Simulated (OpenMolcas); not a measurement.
# Pt⁶⁺ among point charges: CASSCF and CASPT2 levels and susceptibility, part 2 of 2

Aim: the splitting of the states of Pt⁶⁺ in the field of 6 point charges, its lowest levels with spin-orbit coupling and its magnetic susceptibility.

OpenMolcas 26.06; ANO-RCC-VTZP, DKH2, active space 4 electrons in 5 orbitals (5d), orbitals: per spin and parity. Surroundings: 6 point charges of -0.85 e arranged as a tetragonal octahedron (D4h), 2.08 Å from the ion, with the axial distance 1.997 Å. The steps go on from the part before.

### Step 7. CASPT2: IPEA 0.25, imaginary shift 0.1 (closed shells correlated: 5s 5p)

a.inp reads:

```
>>> COPY JOB001 $Project.JobIph
&CASPT2
Multistate=5 1 2 3 4 5
NoMult
Frozen=14 16
IPEA=0.25
Imaginary=0.1
MaxIter=60
WThr=0.0 0.3 0.05
PrWF=0.5
NoMix
>>> COPY JOB002 $Project.JobIph
&CASPT2
Multistate=45 1 2 3 4 5 6 7 8 9 10 11 12 13 14 15 16 17 18 19 20 21 22
23 24 25 26 27 28 29 30 31 32 33 34 35 36 37 38 39 40 41 42 43 44 45
NoMult
Frozen=14 16
IPEA=0.25
Imaginary=0.1
MaxIter=60
WThr=0.0 0.3 0.05
PrWF=0.5
NoMix
>>> COPY JOB003 $Project.JobIph
&CASPT2
Multistate=50 1 2 3 4 5 6 7 8 9 10 11 12 13 14 15 16 17 18 19 20 21 22
23 24 25 26 27 28 29 30 31 32 33 34 35 36 37 38 39 40 41 42 43 44 45 46
47 48 49 50
NoMult
Frozen=14 16
IPEA=0.25
Imaginary=0.1
MaxIter=60
WThr=0.0 0.3 0.05
PrWF=0.5
NoMix
```

Standard output:

```text
Orbital specifications:
      -----------------------

      Symmetry species                           1   2
                                                ag  au
      Frozen orbitals                           14  16
      Inactive orbitals                          1   3
      Active orbitals                            5   0
      Secondary orbitals                        22  23
      Deleted orbitals                           0   0
      Number of basis functions                 42  42
Type of calculation                        SS-CASPT2
      Fock operator                              state-specific
      IPEA shift                                 0.25
      Real shift                                 0.00
      Imaginary shift                            0.10
      The input orbitals will be transformed to quasi-canonical
Reference energy:      -18395.4171224709
      E2 (Non-variational):      -0.2612616598
      Shift correction:          -0.0000583036
      E2 (Variational):          -0.2613199634
      Total energy:          -18395.6784424342
      Residual norm:              0.0000007949
      Reference weight:           0.96451
      Contributions to the CASPT2 correlation energy
      Active & Virtual Only:         -0.0320647198
      One Inactive Excited:          -0.1338392301
      Two Inactive Excited:          -0.0953577099
Reference energy:      -18395.4126270468
      E2 (Non-variational):      -0.2613193162
      Shift correction:          -0.0000583412
      E2 (Variational):          -0.2613776574
      Total energy:          -18395.6740047043
      Residual norm:              0.0000009077
      Reference weight:           0.96450
      Contributions to the CASPT2 correlation energy
      Active & Virtual Only:         -0.0320604808
      One Inactive Excited:          -0.1339054900
      Two Inactive Excited:          -0.0953533454
::    CASPT2 Root  1     Total energy: -18395.67844243
::    CASPT2 Root  2     Total energy: -18395.67400470
::    CASPT2 Root  3     Total energy: -18395.66682857
::    CASPT2 Root  4     Total energy: -18395.66682256
::    CASPT2 Root  5     Total energy: -18395.66383814
Orbital specifications:
      -----------------------

      Symmetry species                           1   2
                                                ag  au
      Frozen orbitals                           14  16
      Inactive orbitals                          1   3
      Active orbitals                            5   0
      Secondary orbitals                        22  23
      Deleted orbitals                           0   0
      Number of basis functions                 42  42
Type of calculation                        SS-CASPT2
      Fock operator                              state-specific
      IPEA shift                                 0.25
      Real shift                                 0.00
      Imaginary shift                            0.10
      The input orbitals will be transformed to quasi-canonical
Reference energy:      -18395.3239162054
      E2 (Non-variational):      -0.2684679391
      Shift correction:          -0.0000646935
      E2 (Variational):          -0.2685326326
      Total energy:          -18395.5924488380
      Residual norm:              0.0000003638
      Reference weight:           0.96283
      Contributions to the CASPT2 correlation energy
      Active & Virtual Only:         -0.0370834959
      One Inactive Excited:          -0.1379736004
      Two Inactive Excited:          -0.0934108428
Reference energy:      -18395.3232266559
      E2 (Non-variational):      -0.2686362058
      Shift correction:          -0.0000648716
      E2 (Variational):          -0.2687010774
      Total energy:          -18395.5919277332
      Residual norm:              0.0000003596
      Reference weight:           0.96276
      Contributions to the CASPT2 correlation energy
      Active & Virtual Only:         -0.0370187586
      One Inactive Excited:          -0.1384641810
      Two Inactive Excited:          -0.0931532661
::    CASPT2 Root  1     Total energy: -18395.59244884
::    CASPT2 Root  2     Total energy: -18395.59192773
::    CASPT2 Root  3     Total energy: -18395.59192774
::    CASPT2 Root  4     Total energy: -18395.58977001
::    CASPT2 Root  5     Total energy: -18395.58793240
::    CASPT2 Root  6     Total energy: -18395.58489432
::    CASPT2 Root  7     Total energy: -18395.58359578
::    CASPT2 Root  8     Total energy: -18395.58359578
::    CASPT2 Root  9     Total energy: -18395.58445778
::    CASPT2 Root 10     Total energy: -18395.58445777
::    CASPT2 Root 11     Total energy: -18395.58455036
::    CASPT2 Root 12     Total energy: -18395.57708805
::    CASPT2 Root 13     Total energy: -18395.57801792
::    CASPT2 Root 14     Total energy: -18395.57801792
::    CASPT2 Root 15     Total energy: -18395.57904815
::    CASPT2 Root 16     Total energy: -18395.57392973
::    CASPT2 Root 17     Total energy: -18395.57392972
::    CASPT2 Root 18     Total energy: -18395.57241267
::    CASPT2 Root 19     Total energy: -18395.57243376
::    CASPT2 Root 20     Total energy: -18395.56730338
::    CASPT2 Root 21     Total energy: -18395.56709064
::    CASPT2 Root 22     Total energy: -18395.56639571
::    CASPT2 Root 23     Total energy: -18395.56639571
::    CASPT2 Root 24     Total energy: -18395.56629589
::    CASPT2 Root 25     Total energy: -18395.56448500
::    CASPT2 Root 26     Total energy: -18395.56448501
::    CASPT2 Root 27     Total energy: -18395.56193069
::    CASPT2 Root 28     Total energy: -18395.55896635
::    CASPT2 Root 29     Total energy: -18395.55867173
::    CASPT2 Root 30     Total energy: -18395.55867174
Orbital specifications:
      -----------------------

      Symmetry species                           1   2
                                                ag  au
      Frozen orbitals                           14  16
      Inactive orbitals                          1   3
      Active orbitals                            5   0
      Secondary orbitals                        22  23
      Deleted orbitals                           0   0
      Number of basis functions                 42  42
Type of calculation                        SS-CASPT2
      Fock operator                              state-specific
      IPEA shift                                 0.25
      Real shift                                 0.00
      Imaginary shift                            0.10
      The input orbitals will be transformed to quasi-canonical
Reference energy:      -18395.2773585817
      E2 (Non-variational):      -0.2732292757
      Shift correction:          -0.0000661153
      E2 (Variational):          -0.2732953910
      Total energy:          -18395.5506539727
      Residual norm:              0.0000003230
      Reference weight:           0.96179
      Contributions to the CASPT2 correlation energy
      Active & Virtual Only:         -0.0383446334
      One Inactive Excited:          -0.1433346891
      Two Inactive Excited:          -0.0915499532
Reference energy:      -18395.2772779753
      E2 (Non-variational):      -0.2736692124
      Shift correction:          -0.0000670090
      E2 (Variational):          -0.2737362214
      Total energy:          -18395.5510141967
      Residual norm:              0.0000003200
      Reference weight:           0.96159
      Contributions to the CASPT2 correlation energy
      Active & Virtual Only:         -0.0382119782
      One Inactive Excited:          -0.1447003786
      Two Inactive Excited:          -0.0907568557
::    CASPT2 Root  1     Total energy: -18395.55065397
::    CASPT2 Root  2     Total energy: -18395.55101420
::    CASPT2 Root  3     Total energy: -18395.54844448
::    CASPT2 Root  4     Total energy: -18395.54796579
::    CASPT2 Root  5     Total energy: -18395.54796580
::    CASPT2 Root  6     Total energy: -18395.54527935
::    CASPT2 Root  7     Total energy: -18395.54418442
::    CASPT2 Root  8     Total energy: -18395.54246020
::    CASPT2 Root  9     Total energy: -18395.54246019
::    CASPT2 Root 10     Total energy: -18395.54182522
::    CASPT2 Root 11     Total energy: -18395.54107777
::    CASPT2 Root 12     Total energy: -18395.54107776
::    CASPT2 Root 13     Total energy: -18395.54095254
::    CASPT2 Root 14     Total energy: -18395.53507402
::    CASPT2 Root 15     Total energy: -18395.53507402
::    CASPT2 Root 16     Total energy: -18395.53406885
::    CASPT2 Root 17     Total energy: -18395.53172790
::    CASPT2 Root 18     Total energy: -18395.53042472
::    CASPT2 Root 19     Total energy: -18395.52245700
::    CASPT2 Root 20     Total energy: -18395.52245699
::    CASPT2 Root 21     Total energy: -18395.52030728
::    CASPT2 Root 22     Total energy: -18395.52285700
::    CASPT2 Root 23     Total energy: -18395.52073667
::    CASPT2 Root 24     Total energy: -18395.51798812
::    CASPT2 Root 25     Total energy: -18395.50964403
::    CASPT2 Root 26     Total energy: -18395.50784894
::    CASPT2 Root 27     Total energy: -18395.50616022
::    CASPT2 Root 28     Total energy: -18395.50616025
::    CASPT2 Root 29     Total energy: -18395.49162943
::    CASPT2 Root 30     Total energy: -18395.49162946
```

Time for this run: 15 s (1 thread of Arm Neoverse V2, shared host).

SS-CASPT2: lowest energy less the reference's lowest, -0.2613 hartree; reference weights 0.953 to 0.965.

States without spin-orbit coupling:

```csv
state,degeneracy,E (cm-1),free-ion L (%)
5A1,1,0,D (100)
5B1,1,974,D (100)
5E,2,2550,D (100)
5B2,1,3205,D (100)
3A2,1,18873,H (80)
3E,2,18988,H (84)
3A1,1,19461,H (97)
3B1,1,19865,H (99)
3B2,1,20531,H (80)
3A2,1,20607,H (66)
3E,2,20627,H (65)
3E,2,20816,H (85)
3B1,1,21815,F (99)
3E,2,22041,H (38)
3A2,1,22245,H (40)
3E,2,22938,F (79)
3A1,1,23266,G (99)
3B2,1,23271,F (76)
3A2,1,24392,G (70)
3A1,1,24439,G (94)
3E,2,24591,F (49)
3B1,1,24613,G (99)
3E,2,25011,P (38)
3A2,1,25571,P (37)
```

With spin-orbit coupling:

| E (cm-1) | Degeneracy | Label | 2S+1 | g |
| --- | --- | --- | --- | --- |
| 0 | 1 | A1 | 5 |  |
| 7480 | 2 | E | 5 | 0.00 0.00 3.11 |
| 7950 | 1 | A2 | 5 |  |
| 12990 | 1 | B1 | 5 |  |
| 13190 | 1 | A1 | 5 |  |
| 13470 | 1 | B2 | 5 |  |
| 13860 | 2 | E | 5 | 0.00 0.00 2.18 |
| 16770 | 1 | B1 | 5 |  |
| 17580 | 2 | E | 5 | 0.00 0.00 1.61 |
| 17590 | 1 | B2 | 5 |  |
| 18120 | 1 | A2 | 5 |  |
| 18190 | 2 | E | 5 | 0.00 0.00 5.93 |
| 19520 | 1 | A1 | 5 |  |
| 19630 | 1 | B1 | 5 |  |
| 19660 | 2 | E | 5 | 0.00 0.00 1.29 |
| 19800 | 2 | E | 5 | 0.00 0.00 4.51 |
| 19870 | 1 | B2 | 5 |  |
| 19880 | 1 | A1 | 5 |  |
| 19930 | 1 | A2 | 5 |  |
| 26830 | 1 | A1 | 3 |  |
| 28750 | 1 | B2 | 3 |  |
| 28820 | 2 | E | 3 | 0.00 0.00 5.00 |
| 29080 | 1 | B1 | 3 |  |
| 29190 | 1 | A1 | 3 |  |

Powder χT (cm³ K/mol): 0.00 at 2 K, 0.00 at 5 K, 0.00 at 10 K, 0.00 at 20 K, 0.00 at 50 K, 0.01 at 100 K, 0.01 at 150 K, 0.02 at 200 K, 0.02 at 250 K, 0.03 at 300 K.

### Step 8. The methods side by side

A. CASSCF
B. SS-CASPT2, IPEA 0.25, imaginary shift 0.1 (closed shells correlated: 5s 5p)

```csv
method,ground state,first state of that spin (cm-1),first gap with spin-orbit (cm-1),χT at 300 K
A,5A1,5B1 986.6,6807.6,0.03
B,5A1,5B1 974,7481.8,0.03
```

### Step 9. Outcome

This closing draws on all 2 parts.

```
                                            quantity                                                                        value
                                              method  SS-CASPT2, IPEA 0.25, imaginary shift 0.1 (closed shells correlated: 5s 5p)
                              spin-free ground state                                              5A1, 1-fold in its orbital part
first state of the same spin within the active space                                                              5B1 at 974 cm⁻¹
                                        lowest level                                                                    1-fold A1
                                          next level                                                                  7481.8 cm⁻¹
                                         χT at 300 K                                                               0.03 cm³ K/mol
                           effective moment at 300 K                                                                      0.49 μB
```

Cost by method:

```csv
method,time of its own steps,time with the reference
A. CASSCF,25 s,25 s
"B. SS-CASPT2, IPEA 0.25, imaginary shift 0.1, +5s 5p",15 s,40 s
```

Times are of one thread on a shared host.

What this shows: The spin-free ground state (5A1) comes to 100 % from free-ion D terms and keeps the highest spin of the shell. χT at 300 K is 0.03, against 3.01 cm³ K/mol for the spin alone, so spin-orbit coupling lowers it. An active space of the d shell alone favours high spin; real ions in strong fields can be low spin. The field of point charges can differ much from that of real complexes. With metal d orbitals alone active, the gaps between spin states are rough; where two lie within a few thousand cm-1, their order is open. This is an electrostatic model: the charges have no orbitals.
